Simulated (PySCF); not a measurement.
# UBP86/ANO-RCC-MB (sfX2C) run of C4H6B (SMILES C[B]C#CC)

What is the vertical ionisation energy of C4H6B at UBP86/ANO-RCC-MB (sfX2C)? Input form: a Python script.

Program for the calculation: PySCF 2.14.0.

**1. The molecule**

The species is C4H6B (11 atoms), meant as a doublet with charge 0. SMILES: `C[B]C#CC`. The shape is that of a GFN2-xTB optimisation.

Bond lengths: C1–B2 1.550 Å, B2–C3 1.421 Å, C3–C4 1.235 Å, C4–C5 1.441 Å, C1–H6 1.091 Å, C1–H7 1.090 Å, C1–H8 1.094 Å, C5–H9 1.094 Å, C5–H10 1.092 Å, C5–H11 1.092 Å. Some angles: C1–B2–C3 150.0°, B2–C3–C4 170.8°, C3–C4–C5 176.4°, B2–C1–H6 111.6°, B2–C1–H7 110.8°, B2–C1–H8 113.5°, C4–C5–H9 111.9°, C4–C5–H10 109.8°, C4–C5–H11 109.5°, H6–C1–H7 106.2°.

**2. A single-point energy at UBP86/ANO-RCC-MB (sfX2C)**

File calc.py:

```python
# C[B]C#CC
from pyscf import gto, dft

molecule = gto.Mole()
molecule.atom = '''
C     -2.878752    -2.675682     3.468384
B     -0.694701    -1.849721     1.699563
C      0.320705    -0.127821    -0.093523
C      1.507718     1.153961    -1.640698
C      2.759775     2.756695    -3.450111
H     -2.238985    -2.883987     5.416843
H     -3.620564    -4.514820     2.908232
H     -4.469580    -1.356445     3.485694
H      1.652377     4.450305    -3.874657
H      4.599612     3.336141    -2.717388
H      3.062377     1.711355    -5.202322
'''
molecule.basis = 'ano-rcc-mb'
molecule.verbose = 3
molecule.charge = 0
molecule.max_memory = 1860
molecule.spin = 1
molecule.unit = 'bohr'
molecule.build()

myscf = dft.UKS(molecule, xc='bp86')
myscf = myscf.x2c()
myscf.grids.level = 4
myscf.conv_tol = 1e-10
myscf.kernel()
if not myscf.converged:
    myscf = myscf.newton().run(myscf.mo_coeff, myscf.mo_occ)

e_final = myscf.e_tot
print('E(%s) = %.9f' % ('BP86', e_final))
```

The run is started by

```
$ OMP_NUM_THREADS=1 python calc.py
```

The program printed:

```text
converged SCF energy = -180.647098426386  <S^2> = 0.75790495  2S+1 = 2.0078894
E(BP86) = -180.647098426
```

Run time: 18 s. Hardware: 1 thread of Arm Neoverse V1, shared host; peak memory 0.27 GiB.

**3. The singlet cation at the same level**

File input.py:

```python
from pyscf import gto, dft

mol = gto.M(
    atom='''
C       -1.523370      -1.415910       1.835390
B       -0.367620      -0.978830       0.899370
C        0.169710      -0.067640      -0.049490
C        0.797850       0.610650      -0.868220
C        1.460410       1.458780      -1.825720
H       -1.184820      -1.526140       2.866470
H       -1.915920      -2.389140       1.538970
H       -2.365200      -0.717800       1.844550
H        0.874400       2.355000      -2.050380
H        2.434010       1.765410      -1.437980
H        1.620540       0.905610      -2.752950
''',
    verbose=4,
    basis='ano-rcc-mb',
    max_memory=1860,
    spin=0,
    charge=1,
)

mf = dft.RKS(mol)
mf.xc = 'bp86'
mf = mf.sfx2c1e()
mf.grids.level = 4
mf.conv_tol = 1e-10
mf.kernel()
if not mf.converged:
    mf = mf.newton().run(mf.mo_coeff, mf.mo_occ)

e_tot = mf.e_tot
print(f'total energy: {e_tot:.8f} hartree')
```

The run is started by

```
$ OMP_NUM_THREADS=1 python input.py
```

The program printed:

```text
PySCF version 2.14.0

[INPUT] num. atoms = 11
[INPUT] num. electrons = 34
[INPUT] charge = 1
[INPUT] spin (= nelec alpha-beta = 2S) = 0
[INPUT] symmetry False subgroup None
[INPUT] Mole.unit = angstrom
[INPUT] Symbol           X                Y                Z      unit          X                Y                Z       unit  Magmom
[INPUT]  1 C     -1.523370000000  -1.415910000000   1.835390000000 AA   -2.878752086379  -2.675682117033   3.468384431765 Bohr   0.0
[INPUT]  2 B     -0.367620000000  -0.978830000000   0.899370000000 AA   -0.694701117913  -1.849720622508   1.699562984650 Bohr   0.0
[INPUT]  3 C      0.169710000000  -0.067640000000  -0.049490000000 AA    0.320705420600  -0.127821075066  -0.093522545905 Bohr   0.0
[INPUT]  4 C      0.797850000000   0.610650000000  -0.868220000000 AA    1.507717988484   1.153961257966  -1.640698015870 Bohr   0.0
[INPUT]  5 C      1.460410000000   1.458780000000  -1.825720000000 AA    2.759774929576   2.756694675993  -3.450110780141 Bohr   0.0
[INPUT]  6 H     -1.184820000000  -1.526140000000   2.866470000000 AA   -2.238985306907  -2.883986627744   5.416843244282 Bohr   0.0
[INPUT]  7 H     -1.915920000000  -2.389140000000   1.538970000000 AA   -3.620564076577  -4.514820273243   2.908231813922 Bohr   0.0
[INPUT]  8 H     -2.365200000000  -0.717800000000   1.844550000000 AA   -4.469580229821  -1.356445412213   3.485694323066 Bohr   0.0
[INPUT]  9 H      0.874400000000   2.355000000000  -2.050380000000 AA    1.652376523320   4.450305023351  -3.874656651286 Bohr   0.0
[INPUT] 10 H      2.434010000000   1.765410000000  -1.437980000000 AA    4.599612284453   3.336141397568  -2.717388372602 Bohr   0.0
[INPUT] 11 H      1.620540000000   0.905610000000  -2.752950000000 AA    3.062376773903   1.711354875667  -5.202321534621 Bohr   0.0

nuclear repulsion = 122.664900204513
number of shells = 16
number of NR pGTOs = 253
number of NR cGTOs = 31
basis = ano-rcc-mb
ecp = {}

******** <class 'pyscf.x2c.sfx2c1e.sfX2C1eRKS'> ********
method = sfX2C1eRKS
initial guess = minao
damping factor = 0
level_shift factor = 0
DIIS = <class 'pyscf.scf.diis.CDIIS'>
diis_start_cycle = 1
diis_space = 8
diis_damp = 0
SCF conv_tol = 1e-10
SCF conv_tol_grad = None
SCF max_cycles = 50
direct_scf = True
direct_scf_tol = 1e-13
XC library pyscf.dft.libxc version 7.0.0
    S. Lehtola, C. Steigemann, M. J.T. Oliveira, and M. A.L. Marques.,  SoftwareX 7, 1–5 (2018)
XC functionals = bp86
    A. D. Becke.,  Phys. Rev. A 38, 3098 (1988)
    J. P. Perdew.,  Phys. Rev. B 33, 8822 (1986)
radial grids:
    Treutler-Ahlrichs [JCP 102, 346 (1995); DOI:10.1063/1.469408] (M4) radial grids

becke partition: Becke, JCP 88, 2547 (1988); DOI:10.1063/1.454033
pruning grids: <function nwchem_prune>
grids dens level: 4
symmetrized grids: False
atomic radii adjust function: <function treutler_atomic_radii_adjust>
small_rho_cutoff = 0

******** <class 'pyscf.x2c.sfx2c1e.SpinFreeX2CHelper'> ********
approx = 1e
xuncontract = 1
Set gradient conv threshold to 1e-05
Initial guess from minao.
tot grids = 236784
init E= -181.184985820903
  HOMO = -0.33806875350745  LUMO = -0.158399832332799  gap/eV = 4.88904
cycle= 1 E= -180.310487592687  delta_E= 0.874  |g|= 0.318  |ddm|= 4.59
  HOMO = -0.561104835906399  LUMO = -0.452124480558599  gap/eV = 2.96551
cycle= 2 E= -180.221907076185  delta_E= 0.0886  |g|= 0.627  |ddm|= 1.22
  HOMO = -0.561622207605887  LUMO = -0.432653991278995  gap/eV = 3.50940
cycle= 3 E= -180.313672858064  delta_E= -0.0918  |g|= 0.272  |ddm|= 0.988
  HOMO = -0.564733891919104  LUMO = -0.421576363289723  gap/eV = 3.89551
cycle= 4 E= -180.346940738833  delta_E= -0.0333  |g|= 0.0274  |ddm|= 0.445
  HOMO = -0.56008006174741  LUMO = -0.419355317085758  gap/eV = 3.82932
cycle= 5 E= -180.347237995341  delta_E= -0.000297  |g|= 0.011  |ddm|= 0.0522
  HOMO = -0.56160802440962  LUMO = -0.420633298802854  gap/eV = 3.83612
cycle= 6 E= -180.347285946333  delta_E= -4.8e-05  |g|= 0.00305  |ddm|= 0.0181
  HOMO = -0.561615299497092  LUMO = -0.420940802682451  gap/eV = 3.82795
cycle= 7 E= -180.347290673529  delta_E= -4.73e-06  |g|= 0.000521  |ddm|= 0.00615
  HOMO = -0.561625092866045  LUMO = -0.420928391607929  gap/eV = 3.82855
cycle= 8 E= -180.347290756463  delta_E= -8.29e-08  |g|= 0.00014  |ddm|= 0.00085
  HOMO = -0.561622923459055  LUMO = -0.420927792699242  gap/eV = 3.82851
cycle= 9 E= -180.34729076225  delta_E= -5.79e-09  |g|= 3.89e-05  |ddm|= 0.000216
  HOMO = -0.561629500285487  LUMO = -0.420930504462986  gap/eV = 3.82861
cycle= 10 E= -180.347290763165  delta_E= -9.15e-10  |g|= 2.38e-06  |ddm|= 8.75e-05
  HOMO = -0.561629574315111  LUMO = -0.42093024511333  gap/eV = 3.82862
cycle= 11 E= -180.347290763167  delta_E= -2.56e-12  |g|= 4.29e-07  |ddm|= 4.96e-06
  HOMO = -0.561629541609813  LUMO = -0.42093033466459  gap/eV = 3.82862
Extra cycle  E= -180.347290763167  delta_E= 1.14e-13  |g|= 5.91e-07  |ddm|= 1.58e-06
converged SCF energy = -180.347290763167
total energy: -180.34729076 hartree
```

It took 14 s on 1 thread of Arm Neoverse V1, shared host; peak memory 0.26 GiB.

**4. What came out**

At UBP86/ANO-RCC-MB (sfX2C):

| quantity | value |
| --- | --- |
| doublet C4H6B: total energy | -180.64710 Eh |
| doublet C4H6B: dipole moment | 0.82 D |
| doublet C4H6B: HOMO energy (highest over α and β) | -4.63 eV |
| doublet C4H6B: LUMO energy (lowest over α and β) | -3.93 eV |
| doublet C4H6B: ⟨S²⟩ | 0.758 |
| singlet cation: total energy | -180.34729 Eh |
| singlet cation: HOMO energy | -15.28 eV |
| singlet cation: LUMO energy | -11.45 eV |
| singlet cation: HOMO–LUMO gap | 3.83 eV |
| vertical ionisation energy (to the singlet cation) | 8.158 eV |

In words: The vertical ionisation energy comes to 8.16 eV (787 kJ/mol). Only the singlet of the ionised species was computed; a triplet could lie lower. In a minimal basis such a difference can be off by several eV, whatever the method. Mulliken charges (doublet C4H6B) run from -0.73 on C1 to +0.31 on B2; they depend strongly on the basis. Mulliken charges (singlet cation) run from -0.75 on C1 to +0.66 on B2; they depend strongly on the basis.
